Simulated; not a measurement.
Crystal: HfTaNO3.

```
Ta Hf O N
1.0
     3.52345    0.00000    0.00000
     0.00000    3.58959    0.00000
     0.00000    0.00000    5.29425
Ta Hf O N
1 1 3 1
Direct
  0.50000 0.50000 0.76067
  0.00000 0.00000 0.23807
  0.00000 0.50000 0.05921
  0.50000 0.00000 0.43836
  0.00000 0.50000 0.57461
  0.50000 0.00000 0.92908
```

The cell comes from a database or a generator and needn't be the stable form of this composition.

Base run:

| Item | Value |
| --- | --- |
| Program | unnamed code |
| Functional | HSE06 |
| Potentials or basis | built-in PAW |
| Cutoff | 420 eV (not typed: the program's choice for these potentials) |
| k mesh | 6 × 6 × 4 |
| Occupations | fermi-dirac, width 0.05 eV |
| Spin | no spin polarisation |

Its results: band gap on the k mesh 3.01 eV, indirect (least direct gap 3.12 eV); pressure -6.7 GPa; largest force 0.385 eV/Å.

Question: The run is repeated on the same cell with these changes: functional from HSE06 to PBE0. What comes out?

Answer: Band gap on the k mesh 3.72 eV, indirect (least direct gap 3.84 eV); pressure -6.7 GPa; largest force 0.380 eV/Å.

Caveats: spin-orbit coupling is left out, which moves the levels of the heavy elements; the PAW data sets come from PBE, with cores solved anew for the run's functional, which leaves a small shift of forces and pressure; the thresholds are loose for stress.

Wall-clock times with 6 atoms in the input: HSE06 band structure, 2 min; PBE0 band structure, 2.3 min. They ran on one NVIDIA H100 GPU, with 2 threads of AMD EPYC 7R13 (Zen 3). This isn't a like-for-like benchmark. The hosts were shared, and the program was a development build.
